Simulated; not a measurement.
**Cl4FHOW: single points with varied inputs**

How do the results and run time of Cl4FHOW respond when the settings are drawn wide?

Method: the settings change from run to run; program: unnamed code, Gaussian basis.

1 further run of the same task is left out (for a known fault of the program).

**1. The molecule**

The structure was relaxed beforehand with PBE0-D4 in a triple-zeta def2 set. W takes a core potential in def2 sets; no spin-orbit term is included.

SMILES `[OH][W]([F])([Cl])([Cl])([Cl])[Cl]`, 8 atoms, charge 0, spin multiplicity 1.

Atoms are counted from 1 here; the program's logs count them from 0.

Bond lengths: O1–W2 1.856 Å, O1–H8 0.963 Å, W2–F3 1.873 Å, W2–Cl4 2.265 Å, W2–Cl5 2.290 Å, W2–Cl6 2.298 Å, W2–Cl7 2.298 Å. Angles: W2–O1–H8 128.3°, O1–W2–F3 83.9°, O1–W2–Cl4 92.1°, O1–W2–Cl5 171.1°, O1–W2–Cl6 91.9°, O1–W2–Cl7 91.8°, F3–W2–Cl4 176.0°, F3–W2–Cl5 87.2°, F3–W2–Cl6 89.5°, F3–W2–Cl7 89.6°, Cl4–W2–Cl5 96.7°, Cl4–W2–Cl6 90.6°, Cl4–W2–Cl7 90.6°, Cl5–W2–Cl6 88.1°, Cl5–W2–Cl7 88.1°, Cl6–W2–Cl7 176.1°.

Coordinates:

```
O    -0.8831   -1.2738    0.4263
W     0.0860    0.1955   -0.1635
F     0.8660    0.1120    1.5378
Cl   -0.9438    0.1722   -2.1811
Cl    1.4355    2.0003   -0.5717
Cl   -1.4899    1.6559    0.6510
Cl    1.7642   -1.1456   -0.9789
H    -0.8349   -1.7166    1.2801
```

**2. B3LYP5/def2-TZVPD**

This run has atoms shaken by 0.08 Å.

Contents of in.yaml:

```yaml
crystal:
  periodic: [false, false, false]
  atoms:
    - {symbol: O, position_ang: [-0.843733, -1.270820, 0.364520]}
    - {symbol: W, position_ang: [0.076460, 0.273529, -0.157172]}
    - {symbol: F, position_ang: [0.838315, 0.206245, 1.546831]}
    - {symbol: Cl, position_ang: [-0.920798, 0.221357, -2.096347]}
    - {symbol: Cl, position_ang: [1.420588, 1.964112, -0.622614]}
    - {symbol: Cl, position_ang: [-1.504734, 1.646927, 0.721017]}
    - {symbol: Cl, position_ang: [1.869216, -1.167225, -1.000695]}
    - {symbol: H, position_ang: [-0.862986, -1.618998, 1.139479]}
basis:
  gaussian: {orbitals: def2-TZVPD}
hamiltonian: {xc: {name: B3LYP5}}
```

Started as:

```bash
$ dft run in.yaml --threads 4 --pin off --events-out ev --progress --plain --max-ram 11315MiB
```

The program printed:

```text
Functional definition: B3LYP5
  name "B3LYP5"
  cite "Stephens, Devlin, Chabalowski & Frisch, J. Phys. Chem. 98, 11623 (1994) doi:10.1021/j100096a001"
  cite "Becke, Phys. Rev. A 38, 3098 (1988) doi:10.1103/PhysRevA.38.3098"
  cite "Lee, Yang & Parr, Phys. Rev. B 37, 785 (1988) doi:10.1103/PhysRevB.37.785"
  cite "Vosko, Wilk & Nusair, Can. J. Phys. 58, 1200 (1980) doi:10.1139/p80-159"
  parameter a0 = 0.2
  parameter ax = 0.72
  parameter ac = 0.81
  exchange = (1 - a0 - ax)*slater_x + ax*b88_x + a0*exact_x
  correlation = (1 - ac)*vwn5_c + ac*lyp_c
2022 factors; their error is unknown
mean field evaluation 1: about -56685.5452 eV, gradient 8.5e1 eV
mean field evaluation 2: about -56440.8584 eV, gradient 3.2e2 eV
mean field evaluation 4: about -56695.8575 eV, gradient 3.6e1 eV
mean field evaluation 8: about -56698.0334 eV, gradient 6.8e-1 eV
mean field evaluation 16: about -56698.1470 eV, gradient 1.8e-3 eV
mean field -56698.14702987 eV, -2083.6184719634 hartree, gradient 7.1e-5 eV, S^2 0.000000; 0 other end points of the search recorded, 0 dependent functions left out
reference -56698.14738477 eV, -2083.6184850057 hartree; 50, 50 occupied and 266, 266 virtual orbitals, 2022 factors
Total energy: -56698.14738477 eV, -2083.6184850057 hartree
```

Run time: 7.5 s. Hardware: 4 threads of Intel Xeon Platinum 8488C, shared host; peak memory 1.2 GiB.

**3. CAM-B3LYP/def2-TZVPD**

Set apart from the defaults: charge -1, multiplicity 2, high accuracy.

Contents of in.yaml:

```yaml
crystal:
  periodic: [false, false, false]
  atoms:
    - {symbol: O, position_ang: [-0.883064, -1.273796, 0.426251]}
    - {symbol: W, position_ang: [0.086023, 0.195519, -0.163482]}
    - {symbol: F, position_ang: [0.865952, 0.112004, 1.537826]}
    - {symbol: Cl, position_ang: [-0.943767, 0.172174, -2.181149]}
    - {symbol: Cl, position_ang: [1.435460, 2.000336, -0.571664]}
    - {symbol: Cl, position_ang: [-1.489873, 1.655907, 0.650994]}
    - {symbol: Cl, position_ang: [1.764164, -1.145589, -0.978897]}
    - {symbol: H, position_ang: [-0.834885, -1.716556, 1.280120]}
basis:
  gaussian: {orbitals: def2-TZVPD}
total_charge: -1
magnetization: {spin_polarized: true, initial_magnetization: 1}
hamiltonian: {xc: {name: CAM-B3LYP}}
accuracy: high
output: {forces: true}
```

Launched as before.

The program printed, cut to the lines that bear on the results:

```text
Functional definition: CAM-B3LYP
  name "CAM-B3LYP"
  cite "Yanai, Tew & Handy, Chem. Phys. Lett. 393, 51 (2004) doi:10.1016/j.cplett.2004.06.011"
  cite "Iikura, Tsuneda, Yanai & Hirao, J. Chem. Phys. 115, 3540 (2001) doi:10.1063/1.1383587"
  cite "Becke, Phys. Rev. A 38, 3098 (1988) doi:10.1103/PhysRevA.38.3098"
  cite "Lee, Yang & Parr, Phys. Rev. B 37, 785 (1988) doi:10.1103/PhysRevB.37.785"
  cite "Vosko, Wilk & Nusair, Can. J. Phys. 58, 1200 (1980) doi:10.1139/p80-159"
[...]
  # Exact exchange under (alpha + beta erf(omega r))/r, Becke's under what is left of 1/r.
[...]
5050 factors; integrals over basis functions are off by at most 7.0e-9 eV
935 factors; integrals over basis functions are off by at most 1.8e-9 eV
[...]
mean field -56709.33036099 eV, -2084.0294518017 hartree, gradient 7.6e-8 eV, S^2 0.753254; 4 other end points of the search recorded, 0 dependent functions left out
[...]
reference -56709.33038138 eV, -2084.0294525509 hartree; 51, 50 occupied and 265, 266 virtual orbitals, 5050 factors
Total energy: -56709.33038138 eV, -2084.0294525509 hartree
Atom 0 at    -0.883064    -1.273796     0.426251 Å, force    -0.604678    -0.925608     0.383781 eV/Å
Atom 1 at     0.086023     0.195519    -0.163482 Å, force    -0.313173    -0.280010    -0.143522 eV/Å
Atom 2 at     0.865952     0.112004     1.537826 Å, force     0.747644    -0.132476     1.719697 eV/Å
Atom 3 at    -0.943767     0.172174    -2.181149 Å, force    -0.742664     0.017270    -1.509513 eV/Å
Atom 4 at     1.435460     2.000336    -0.571664 Å, force     0.740527     1.036809    -0.304005 eV/Å
Atom 5 at    -1.489873     1.655907     0.650994 Å, force    -1.089536     1.000669     0.567579 eV/Å
Atom 6 at     1.764164    -1.145589    -0.978897 Å, force     1.156643    -0.931761    -0.555487 eV/Å
Atom 7 at    -0.834885    -1.716556     1.280120 Å, force     0.105237     0.215107    -0.158530 eV/Å
Dipole moment:    -0.167058    -0.359204     0.283506 e Å
```

Wall time 2.6 min (4 threads of Intel Xeon Platinum 8488C, shared host); peak memory 5.1 GiB.

Largest force 1.880 eV/Å, ⟨S²⟩ 0.753.

**4. LC-wPBE/x2c-TZVPPall**

Edit in.yaml of step 3 so:

```diff
@@ -12,7 +12,3 @@
 basis:
-  gaussian: {orbitals: def2-TZVPD}
-total_charge: -1
-magnetization: {spin_polarized: true, initial_magnetization: 1}
-hamiltonian: {xc: {name: CAM-B3LYP}}
-accuracy: high
-output: {forces: true}
+  gaussian: {orbitals: x2c-TZVPPall}
+hamiltonian: {xc: {name: LC-wPBE}}
```

Same command.

The program printed, cut to the lines that bear on the results:

```text
Functional definition: LC-wPBE
  name "LC-wPBE"
  cite "Vydrov & Scuseria, J. Chem. Phys. 125, 234109 (2006) doi:10.1063/1.2409292"
  cite "Heyd & Scuseria, J. Chem. Phys. 120, 7274 (2004) doi:10.1063/1.1668634"
  cite "Ernzerhof & Perdew, J. Chem. Phys. 109, 3313 (1998) doi:10.1063/1.476928"
  cite "Perdew, Burke & Ernzerhof, Phys. Rev. Lett. 77, 3865 (1996) doi:10.1103/PhysRevLett.77.3865"
  parent pbe
[...]
2345 factors; their error is unknown
418 factors; integrals over basis functions are off by at most 2.5e-4 eV
[...]
mean field -494361.66143153 eV, -18167.4559672394 hartree, gradient 1.5e-5 eV, S^2 0.000000; 0 other end points of the search recorded, 0 dependent functions left out
reference -494361.66143154 eV, -18167.4559672398 hartree; 80, 80 occupied and 261, 261 virtual orbitals, 2345 factors
Total energy: -494361.66143154 eV, -18167.4559672398 hartree
Relativity: scalar
```

It took 8 s on 4 threads of Intel Xeon Platinum 8488C, shared host; peak memory 1.3 GiB.

**5. wB97/def2-SVPD**

Set apart from the defaults: the search for lower states set to full.

Edit in.yaml of step 4 so:

```diff
@@ -12,3 +12,4 @@
 basis:
-  gaussian: {orbitals: x2c-TZVPPall}
-hamiltonian: {xc: {name: LC-wPBE}}
+  gaussian: {orbitals: def2-SVPD}
+hamiltonian: {xc: {name: wB97}}
+scf: {lower_state_search: full}
```

The command is unchanged.

The program printed, cut to the lines that bear on the results:

```text
Functional definition: wB97
  name "wB97"
  cite "Chai & Head-Gordon, J. Chem. Phys. 128, 084106 (2008) doi:10.1063/1.2834918"
  cite "Becke, J. Chem. Phys. 107, 8554 (1997) doi:10.1063/1.475007"
[...]
  # The coefficients of nought are those of the uniform gas.
[...]
      + integral(e_c_pw_opposite_spin*poly(b97_u_opposite, 1, cos1, cos2, cos3, cos4))
1854 factors; their error is unknown
700 factors; integrals over basis functions are off by at most 4.1e-5 eV
[...]
mean field -56683.05715437 eV, -2083.0639292671 hartree, gradient 8.9e-5 eV, S^2 0.000000; 3 other end points of the search recorded, 0 dependent functions left out
reference -56683.05713849 eV, -2083.0639286832 hartree; 50, 50 occupied and 147, 147 virtual orbitals, 1854 factors
Total energy: -56683.05713849 eV, -2083.0639286832 hartree
```

It took 17 s on 4 threads of Intel Xeon Platinum 8488C, shared host; peak memory 0.73 GiB.

**6. r2SCANh/def2-TZVPD**

This run has charge +1, multiplicity 2, density fitting with def2-universal-jkfit, the search for lower states set to full.

Edit in.yaml of step 5 so:

```diff
@@ -12,4 +12,6 @@
 basis:
-  gaussian: {orbitals: def2-SVPD}
-hamiltonian: {xc: {name: wB97}}
+  gaussian: {orbitals: def2-TZVPD, fitting: {mean_field: def2-universal-jkfit}}
+total_charge: 1
+magnetization: {spin_polarized: true, initial_magnetization: 1}
+hamiltonian: {xc: {name: r2SCANh}}
 scf: {lower_state_search: full}
```

Launched as before.

The program printed, cut to the lines that bear on the results:

```text
Functional definition: r2SCANh
  name "r2SCANh"
  cite "Bursch, Neugebauer, Ehlert & Grimme, J. Chem. Phys. 156, 134105 (2022) doi:10.1063/5.0086040"
  cite "Furness, Kaplan, Ning, Perdew & Sun, J. Phys. Chem. Lett. 11, 8208 (2020) doi:10.1021/acs.jpclett.0c02405"
  cite "Furness, Kaplan, Ning, Perdew & Sun, J. Phys. Chem. Lett. 11, 9248 (2020) doi:10.1021/acs.jpclett.0c03077"
  parent r2scan
[...]
911 factors; integrals over basis functions are off by at most 1.6e0 eV
[...]
mean field -56691.48137257 eV, -2083.3735135758 hartree, gradient 7.8e-6 eV, S^2 0.764285; 19 other end points of the search recorded, 0 dependent functions left out
reference -56691.48140471 eV, -2083.3735147568 hartree; 50, 49 occupied and 266, 267 virtual orbitals, 911 factors
Total energy: -56691.48140471 eV, -2083.3735147568 hartree
```

Run time: 5.1 min. Hardware: 4 threads of Intel Xeon Platinum 8488C, shared host; peak memory 1.6 GiB.

⟨S²⟩ 0.764.

**7. B2GP-PLYP/def2-mTZVPP**

Set apart from the defaults: multiplicity 3.

Edit in.yaml of step 6 so:

```diff
@@ -12,6 +12,5 @@
 basis:
-  gaussian: {orbitals: def2-TZVPD, fitting: {mean_field: def2-universal-jkfit}}
-total_charge: 1
-magnetization: {spin_polarized: true, initial_magnetization: 1}
-hamiltonian: {xc: {name: r2SCANh}}
-scf: {lower_state_search: full}
+  gaussian: {orbitals: def2-mTZVPP}
+magnetization: {spin_polarized: true, initial_magnetization: 2}
+hamiltonian: {xc: {name: B2GP-PLYP}}
+output: {forces: true}
```

The command is unchanged.

The program printed, cut to the lines that bear on the results:

```text
Functional definition: B2GP-PLYP
  name "B2GP-PLYP"
  cite "Karton, Tarnopolsky, Lamère, Schatz & Martin, J. Phys. Chem. A 112, 12868 (2008) doi:10.1021/jp801805p"
  cite "Becke, Phys. Rev. A 38, 3098 (1988) doi:10.1103/PhysRevA.38.3098"
  cite "Lee, Yang & Parr, Phys. Rev. B 37, 785 (1988) doi:10.1103/PhysRevB.37.785"
[...]
1848 factors; integrals over basis functions are off by at most 7.4e-4 eV
[...]
mean field -56656.23618565 eV, -2082.0782768464 hartree, gradient 3.0e-6 eV, S^2 2.020011; 6 other end points of the search recorded, 0 dependent functions left out
22 core orbitals not correlated: weight in the atoms' cores, before any rotation towards them, 1.000 or more for the frozen orbitals, at most 0.000 for the correlated occupied ones
reference -56656.23632772 eV, -2082.0782820675 hartree; 29, 27 occupied and 146, 148 virtual orbitals, 1848 factors
second order -44.64058255 eV of doubles, -0.00000000 eV of singles
[...]
Total energy: -56672.30693744 eV, -2082.6688660816 hartree
Atom 0 at    -0.883064    -1.273796     0.426251 Å, force    -0.473747    -0.794709     0.419069 eV/Å
Atom 1 at     0.086023     0.195519    -0.163482 Å, force    -1.373875    -1.589425     0.014821 eV/Å
Atom 2 at     0.865952     0.112004     1.537826 Å, force     0.644173    -0.035106     1.342909 eV/Å
Atom 3 at    -0.943767     0.172174    -2.181149 Å, force    -0.514471     0.161439    -1.303044 eV/Å
Atom 4 at     1.435460     2.000336    -0.571664 Å, force     0.932437     1.229518    -0.259687 eV/Å
Atom 5 at    -1.489873     1.655907     0.650994 Å, force    -0.852822     1.548908     0.464744 eV/Å
Atom 6 at     1.764164    -1.145589    -0.978897 Å, force     1.582179    -0.543150    -0.752259 eV/Å
Atom 7 at    -0.834885    -1.716556     1.280120 Å, force     0.056127     0.022525     0.073446 eV/Å
Dipole moment:    -0.011618    -0.127977     0.191309 e Å
```

It took 74 s on 4 threads of Intel Xeon Platinum 8488C, shared host; peak memory 1.2 GiB.

Largest force 2.101 eV/Å, dipole 1.11 D, ⟨S²⟩ 2.020.

**8. r2SCAN/def2-SVP**

This run has coordinates scaled by 0.92, a point charge of 0.50 e beside it, rVV10 dispersion.

Contents of in.yaml:

```yaml
crystal:
  periodic: [false, false, false]
  atoms:
    - {symbol: O, position_ang: [-0.812419, -1.171892, 0.392151]}
    - {symbol: W, position_ang: [0.079141, 0.179877, -0.150403]}
    - {symbol: F, position_ang: [0.796676, 0.103044, 1.414800]}
    - {symbol: Cl, position_ang: [-0.868265, 0.158400, -2.006657]}
    - {symbol: Cl, position_ang: [1.320623, 1.840309, -0.525931]}
    - {symbol: Cl, position_ang: [-1.370683, 1.523435, 0.598915]}
    - {symbol: Cl, position_ang: [1.623031, -1.053942, -0.900585]}
    - {symbol: H, position_ang: [-0.768094, -1.579231, 1.177710]}
basis:
  gaussian: {orbitals: def2-SVP, point_charges: [{charge: 0.50, position_ang: [5.514, 0.287, 0.591]}]}
hamiltonian: {xc: {name: r2SCAN}, dispersion: rvv10}
```

Same command.

The program printed, cut to the lines that bear on the results:

```text
Functional definition: r2SCAN+rVV10
  name "r2SCAN+rVV10"
  cite "Furness, Kaplan, Ning, Perdew & Sun, J. Phys. Chem. Lett. 11, 8208 (2020) doi:10.1021/acs.jpclett.0c02405"
  cite "Furness, Kaplan, Ning, Perdew & Sun, J. Phys. Chem. Lett. 11, 9248 (2020) doi:10.1021/acs.jpclett.0c03077"
  cite "Vydrov & Van Voorhis, J. Chem. Phys. 133, 244103 (2010) doi:10.1063/1.3521275"
  cite "Sabatini, Gorni & de Gironcoli, Phys. Rev. B 87, 041108(R) (2013) doi:10.1103/PhysRevB.87.041108"
  cite "Ning et al., Phys. Rev. B 106, 075422 (2022) doi:10.1103/PhysRevB.106.075422"
  parent "r2scan"
[...]
1436 factors; their error is unknown
[...]
mean field -56672.07984015 eV, -2082.6605204101 hartree, gradient 1.7e-5 eV, S^2 0.000000; 0 other end points of the search recorded, 0 dependent functions left out
reference -56672.07986468 eV, -2082.6605213116 hartree; 50, 50 occupied and 87, 87 virtual orbitals, 1436 factors
Total energy: -56672.07986468 eV, -2082.6605213116 hartree
```

Run time: 5.5 s. Hardware: 4 threads of Intel Xeon Platinum 8488C, shared host; peak memory 0.28 GiB.

**9. All runs side by side**

```tsv
level	charge	multiplicity	geometry	functions	energy (eV)	time
B3LYP5/def2-TZVPD	0	1	shaken	316	-56698.147	7.5 s
CAM-B3LYP/def2-TZVPD	-1	2	relaxed	316	-56709.330	2.6 min
LC-wPBE/x2c-TZVPPall	0	1	relaxed	341	-494361.661	8 s
wB97/def2-SVPD	0	1	relaxed	197	-56683.057	17 s
r2SCANh/def2-TZVPD	1	2	relaxed	316	-56691.481	5.1 min
B2GP-PLYP/def2-mTZVPP	0	3	relaxed	197	-56672.307	74 s
r2SCAN/def2-SVP	0	1	scaled, point charge	137	-56672.080	5.5 s
```

**10. Outcome**

| quantity | value |
| --- | --- |
| runs | 7 |
| quickest | r2SCAN/def2-SVP, 5.5 s |
| slowest | r2SCANh/def2-TZVPD, 5.1 min |
| spread of total energies, same state and geometry | 437678.6 eV |

In words: Run time spans a factor of 56, from r2SCAN/def2-SVP to r2SCANh/def2-TZVPD. The jobs differ in tasks and options as well as level. The totals spread over 437679 eV; they can't be compared across methods or bases. Some of these runs are scalar-relativistic and others not, which shifts the totals of all-electron atoms past neon by eV; core potentials, where a basis has them, take the core out of the total altogether.
